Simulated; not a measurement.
# Na2TlHgF6: a listed cell, distorted in several ways, part 2 of 2

A set of self-consistent runs on Na2TlHgF6 under random distortions, swapped elements, distortions that keep the symmetry, to map its energy surface near the listed cell.

DFT PBE, scalar-relativistic, plane waves, PAW. Earlier steps stand in the parts before.

**5. One element swapped, cell strained: Tl → Al**

Contents of input.yaml:

```yaml
crystal:
  lattice:
    - [0.0, 4.3957051065, 4.3957051065]
    - [4.3957051065, 0.0, 4.3957051065]
    - [4.3957051065, 4.3957051065, 0.0]
  atoms:
    - { symbol: Na, position: [0.75, 0.75, 0.75] }
    - { symbol: Na, position: [0.25, 0.25, 0.25] }
    - { symbol: Al, position: [0.0, 0.0, 0.0] }
    - { symbol: Hg, position: [0.5, 0.5, 0.5] }
    - { symbol: F, position: [0.7467511816, 0.2532488184, 0.2532488184] }
    - { symbol: F, position: [0.2532488184, 0.2532488184, 0.7467511816] }
    - { symbol: F, position: [0.2532488184, 0.7467511816, 0.7467511816] }
    - { symbol: F, position: [0.2532488184, 0.7467511816, 0.2532488184] }
    - { symbol: F, position: [0.7467511816, 0.2532488184, 0.7467511816] }
    - { symbol: F, position: [0.7467511816, 0.7467511816, 0.2532488184] }
basis:
  ecutwfc: 420
kpoints:
  mp_grid: { grid: [8, 8, 8] }
hamiltonian:
  xc: pbe
scf:
  occupations: { method: gaussian, width: 0.1 }
output:
  forces: true
  stress: true
  eigenvalues: true
  write_density: true
  write_potential: true
  elf: true
  volumetric_format: npy
```

Command:

```
$ dft run input.yaml --threads 2 --pin off --max-ram 2662MiB --backend cpu --events-out ev --progress --plain --runs-dir out
```

Log, cut to the lines that bear on the results:

```text
Warning: RAYON_NUM_THREADS=2 ignored (pool sized by the plan → 2); use --threads N
[...]
Pseudopotentials: kind: paw
Pseudopotential: Na, paw, valence charge 9, recommended cutoff 420 eV (normal), Na.paw
Pseudopotential: Al, paw, valence charge 3, recommended cutoff 420 eV (normal), Al.paw
Pseudopotential: Hg, paw, valence charge 20, recommended cutoff 420 eV (normal), Hg.paw
Pseudopotential: F, paw, valence charge 7, recommended cutoff 420 eV (normal), F.paw
Functional definition: PBE
[...]
Crystal: 10 atoms, lattice volume = 169.870 Å³
Basis set: ecut = 420 eV, 3287 PW (Γ), exchange–correlation on 90×90×90 points (8 copies of the dense FFT grid, shifted against one another)
Bands: 52, of which v1, the nominal top of the filled ones, is band 42 counted from 1 (41 counted from 0)
Symmetry: 48 space group operations
Space group: Fm-3m (ITA 225), of the structure as read, at distance tolerance 5.5e-5 Å
[...]
SCF converged after 7 iterations
Free energy (F): -22177.613705 eV
[...]
E sigma→0 (E₀):  -22177.611101 eV
Entropy (-TS):   -0.005207 eV (-0.521 meV/atom)
Fermi energy:    5.307222 eV
[...]
--- Forces (eV/Å), atoms counted from 1 ---
  atom   1  Na    -0.00000000    -0.00000000     0.00000000
  atom   2  Na     0.00000000     0.00000000     0.00000000
  atom   3  Al    -0.00000000    -0.00000000     0.00000000
  atom   4  Hg     0.00000000    -0.00000000    -0.00000000
  atom   5  F     -3.11227513    -0.00000000     0.00000000
  atom   6  F      0.00000000     0.00000000    -3.11227513
  atom   7  F      3.11227513     0.00000000    -0.00000000
  atom   8  F      0.00000000    -3.11227513     0.00000000
[...]
--- Stress (GPa, compression-positive) ---
       -0.570017      -0.000000      -0.000000
       -0.000000      -0.570017      -0.000000
       -0.000000      -0.000000      -0.570017
  P = ⅓ Tr σ = -0.5700 GPa (-5.700 kbar)
--- Band table (eV; the first three rows and the last of 29) ---
[...]
```

Run time: 16 s. Hardware: 2 threads of an x86-64 CPU, shared host; peak memory 0.58 GiB.

Axes a, b and c in the maps are those of this run's conventional cell (a, b, c = 8.791, 8.791, 8.791 Å).

Density in a lattice plane of the grid's cell (edges 8.79 and 8.79 Å, at 0.000 of the third edge), which holds Al and Hg and F.

Ten even steps from ' ' (0.01 e/Å³) to '@' (17.27 e/Å³):
```
          ..::..    ..--++--..    ..::..        
                        ..                      
                                                
::..                  ..--..                  ..
##--                  --##--                  --
--..                  ..::..                  ..
                                                
..                                              
++--..    ..::..                  ..::..    ..--
@@**::    ==##--                  --##==    ::**
++--..    ..::..                  ..::..    ..--
..                                              
                                                
--..                  ..::..                  ..
##--                  --##--                  --
::..                  ..--..                  ..
                                                
                        ..                      
          ..::..    ..--++--..    ..::..        
          --##==    ::**@@**::    ==##--        
```
Columns run along the first of these edges and rows up along the second, over one cell in 24 and 20 even steps from the bottom left corner. Atoms in the plane (fractional): Al at (0.00, 0.00), Al at (0.50, 0.50), Hg at (0.00, 0.50), Hg at (0.50, 0.00), F at (0.25, 0.00), F at (0.75, 0.50), F at (0.00, 0.25), F at (0.50, 0.75), F at (0.25, 0.50), F at (0.75, 0.00), F at (0.00, 0.75), F at (0.50, 0.25).

ELF in the same plane.

Ten even steps from '0' (0.01) to '9' (0.79):
```
114479996156765169997441
652136862123432126863125
763001210012331001210036
998300000389998300000389
599510001599599510001599
998300000389998300000389
321001210036763001210013
432126863125652136862123
765169997441114479996156
975278588651515688587257
765169997441114479996156
432126863125652136862123
331001210036763001210012
998300000389998300000389
599510001599599510001599
998300000389998300000389
763001210013321001210036
652136862123432126863125
114479996156765169997441
515688587257975278588651
```
Columns run along the first of these edges and rows up along the second, over one cell in 24 and 20 even steps from the bottom left corner. Atoms in the plane (fractional): Al at (0.00, 0.00), Al at (0.50, 0.50), Hg at (0.00, 0.50), Hg at (0.50, 0.00), F at (0.25, 0.00), F at (0.75, 0.50), F at (0.00, 0.25), F at (0.50, 0.75), F at (0.25, 0.50), F at (0.75, 0.00), F at (0.00, 0.75), F at (0.50, 0.25).

Both are smooth fields of the valence electrons: close to the nuclei they are not physical.

The highest ELF values outside the cores: 0.83 beside F, off the lines to its neighbours, 0.5 Å from F; 0.51 on the Al–F line, 1.0 Å from Al.

**6. A random distortion, cell strained**

What differs from the listed cell: strain xx, yy, zz, yz, xz, xy = -1.2, -1.1, -1.1, +0.5, +0.4, -0.3 %; atoms moved by 0.10 Å root mean square, at most 0.14 Å.

Contents of input.yaml:

```yaml
crystal:
  lattice:
    - [0.0040527617, 4.5780088046, 4.5755679367]
    - [4.5685216579, 0.0093029302, 4.5703177682]
    - [4.5370206466, 4.5412576248, 0.0408039415]
  atoms:
    - { symbol: Na, position: [0.7468124452, 0.7263191602, 0.7604594357] }
    - { symbol: Na, position: [0.2575986703, 0.2591446779, 0.2393331996] }
    - { symbol: Tl, position: [0.0083467035, -0.0015785779, 1.30282e-05] }
    - { symbol: Hg, position: [0.4927172624, 0.49030054, 0.49546186] }
    - { symbol: F, position: [0.7575743018, 0.2672920999, 0.2276865142] }
    - { symbol: F, position: [0.2529068474, 0.2471592605, 0.7527625706] }
    - { symbol: F, position: [0.2536516235, 0.7478270719, 0.7522197309] }
    - { symbol: F, position: [0.2339443705, 0.7686894878, 0.2528113076] }
    - { symbol: F, position: [0.7560814926, 0.2358714514, 0.7497150684] }
    - { symbol: F, position: [0.7403673685, 0.758975914, 0.2695361993] }
basis:
  ecutwfc: 420
kpoints:
  mp_grid: { grid: [6, 6, 6] }
hamiltonian:
  xc: pbe
scf:
  occupations: { method: gaussian, width: 0.1 }
output:
  forces: true
  stress: true
  eigenvalues: true
```

Command:

```
$ dft run input.yaml --threads 2 --pin off --max-ram 2662MiB --backend cpu --events-out ev --progress --plain --runs-dir out
```

Log, cut to the lines that bear on the results:

```text
Warning: RAYON_NUM_THREADS=2 ignored (pool sized by the plan → 2); use --threads N
[...]
Pseudopotentials: kind: paw
Pseudopotential: Na, paw, valence charge 9, recommended cutoff 420 eV (normal), Na.paw
Pseudopotential: Tl, paw, valence charge 13, recommended cutoff 420 eV (normal), Tl.paw
Pseudopotential: Hg, paw, valence charge 20, recommended cutoff 420 eV (normal), Hg.paw
Pseudopotential: F, paw, valence charge 7, recommended cutoff 420 eV (normal), F.paw
Functional definition: PBE
[...]
Crystal: 10 atoms, lattice volume = 188.726 Å³
Basis set: ecut = 420 eV, 3701 PW (Γ), exchange–correlation on 90×90×90 points (8 copies of the dense FFT grid, shifted against one another)
Bands: 57, of which v1, the nominal top of the filled ones, is band 47 counted from 1 (46 counted from 0)
Symmetry: 1 space group operations
Space group: P1 (ITA 1), of the structure as read, at distance tolerance 5.7e-5 Å
[...]
SCF converged after 7 iterations
Free energy (F): -33082.256368 eV
[...]
E sigma→0 (E₀):  -33082.251931 eV
Entropy (-TS):   -0.008873 eV (-0.887 meV/atom)
Fermi energy:    4.609508 eV
[...]
--- Forces (eV/Å), atoms counted from 1 ---
  atom   1  Na    -0.08302194    -0.02458045    -0.03869389
  atom   2  Na    -0.10219170    -0.00490839    -0.06068114
  atom   3  Tl    -0.18809924    -0.81480301    -0.58482007
  atom   4  Hg     0.49681563     0.42202549     0.88260367
  atom   5  F     -0.07466993    -0.21327375     0.16462888
  atom   6  F      0.00897391    -0.03179133    -0.22630931
  atom   7  F     -0.15611243     0.15506640    -0.07135621
  atom   8  F      0.01338409     0.57135577    -0.01005049
[...]
--- Stress (GPa, compression-positive) ---
        1.712267      -0.059395      -0.153943
       -0.059395       1.972991      -0.129335
       -0.153943      -0.129335       1.765198
  P = ⅓ Tr σ = 1.8168 GPa (18.168 kbar)
--- Band table (eV; the first three rows and the last of 112) ---
[...]
```

Run time: 85 s. Hardware: 2 threads of an x86-64 CPU, shared host; peak memory 1.1 GiB.

Sizes of the forces (eV/Å): Na1 0.09, Na2 0.12, Tl3 1.02, Hg4 1.10, F5 0.28, F6 0.23, F7 0.23, F8 0.57, F9 0.12, F10 0.09.

**7. A change within the space group**

Against the listed cell: strain xx, yy, zz, yz, xz, xy = +2.3, +2.3, +2.3, +0.0, +0.0, +0.0 %; atoms moved by 0.06 Å root mean square, at most 0.08 Å.

Contents of input.yaml:

```yaml
crystal:
  lattice:
    - [0.0, 4.7102301544, 4.7102301544]
    - [4.7102301544, 0.0, 4.7102301544]
    - [4.7102301544, 4.7102301544, 0.0]
  atoms:
    - { symbol: Na, position: [0.75, 0.75, 0.75] }
    - { symbol: Na, position: [0.25, 0.25, 0.25] }
    - { symbol: Tl, position: [0.0, 0.0, 0.0] }
    - { symbol: Hg, position: [0.5, 0.5, 0.5] }
    - { symbol: F, position: [0.7425463633, 0.2574536367, 0.2574536367] }
    - { symbol: F, position: [0.2574536367, 0.2574536367, 0.7425463633] }
    - { symbol: F, position: [0.2574536367, 0.7425463633, 0.7425463633] }
    - { symbol: F, position: [0.2574536367, 0.7425463633, 0.2574536367] }
    - { symbol: F, position: [0.7425463633, 0.2574536367, 0.7425463633] }
    - { symbol: F, position: [0.7425463633, 0.7425463633, 0.2574536367] }
basis:
  ecutwfc: 420
kpoints:
  mp_grid: { grid: [8, 8, 8] }
hamiltonian:
  xc: pbe
scf:
  occupations: { method: gaussian, width: 0.1 }
output:
  forces: true
  stress: true
  eigenvalues: true
```

Command:

```
$ dft run input.yaml --threads 2 --pin off --max-ram 2662MiB --backend cpu --events-out ev --progress --plain --runs-dir out
```

Log, cut to the lines that bear on the results:

```text
Warning: RAYON_NUM_THREADS=2 ignored (pool sized by the plan → 2); use --threads N
[...]
Pseudopotentials: kind: paw
Pseudopotential: Na, paw, valence charge 9, recommended cutoff 420 eV (normal), Na.paw
Pseudopotential: Tl, paw, valence charge 13, recommended cutoff 420 eV (normal), Tl.paw
Pseudopotential: Hg, paw, valence charge 20, recommended cutoff 420 eV (normal), Hg.paw
Pseudopotential: F, paw, valence charge 7, recommended cutoff 420 eV (normal), F.paw
Functional definition: PBE
[...]
Crystal: 10 atoms, lattice volume = 209.005 Å³
Basis set: ecut = 420 eV, 4015 PW (Γ), exchange–correlation on 90×90×90 points (8 copies of the dense FFT grid, shifted against one another)
Bands: 57, of which v1, the nominal top of the filled ones, is band 47 counted from 1 (46 counted from 0)
Symmetry: 48 space group operations
Space group: Fm-3m (ITA 225), of the structure as read, at distance tolerance 5.9e-5 Å
[...]
SCF converged after 7 iterations
Free energy (F): -33082.190363 eV
[...]
E sigma→0 (E₀):  -33082.186340 eV
Entropy (-TS):   -0.008046 eV (-0.805 meV/atom)
Fermi energy:    2.830510 eV
[...]
--- Forces (eV/Å), atoms counted from 1 ---
  atom   1  Na    -0.00000000     0.00000000    -0.00000000
  atom   2  Na    -0.00000000     0.00000000     0.00000000
  atom   3  Tl    -0.00000000    -0.00000000    -0.00000000
  atom   4  Hg     0.00000000    -0.00000000     0.00000000
  atom   5  F     -0.37952079    -0.00000000     0.00000000
  atom   6  F      0.00000000     0.00000000    -0.37952079
  atom   7  F      0.37952079     0.00000000    -0.00000000
  atom   8  F      0.00000000    -0.37952079     0.00000000
[...]
--- Stress (GPa, compression-positive) ---
       -2.249857       0.000000       0.000000
        0.000000      -2.249857       0.000000
       -0.000000      -0.000000      -2.249857
  P = ⅓ Tr σ = -2.2499 GPa (-22.499 kbar)
--- Band table (eV; the first three rows and the last of 29) ---
[...]
```

Run time: 17 s. Hardware: 2 threads of an x86-64 CPU, shared host; peak memory 0.68 GiB.

**8. Summary of results**

This closing draws on all 2 parts.

| step | case | energy (meV/atom) | pressure (GPa) | largest force (eV/Å) | gap on the mesh (eV) |
| --- | --- | --- | --- | --- | --- |
| 2 | a change within the space group | +0.0 | -0.3 | 1.28 | 0.00 |
| 5 | one element swapped, cell strained: Tl → Al | n/a | -0.6 | 3.11 | 0.00 |
| 6 | a random distortion, cell strained | -65.6* | 1.8 | 1.10 | 0.00 |
| 7 | a change within the space group | -59.1 | -2.2 | 0.38 | 0.00 |

Energies are counted from step 2, with the smearing taken to zero; a star marks another k mesh, which can shift energies by itself, so starred rows don't rank against the others. Other atoms or functionals have another zero of energy (n/a). A gap of 0.00 means none on the mesh at this level.

Among the distorted cells of the listed formula and level the largest force, 1.28 eV/Å, comes in step 2, shared by 6 atoms. The distorted cells of the listed formula and level show no gap on the mesh. The runs treat Hg, Tl without spin-orbit coupling. Spin polarisation is off in the runs that give these values; a magnetic solution could lie lower.
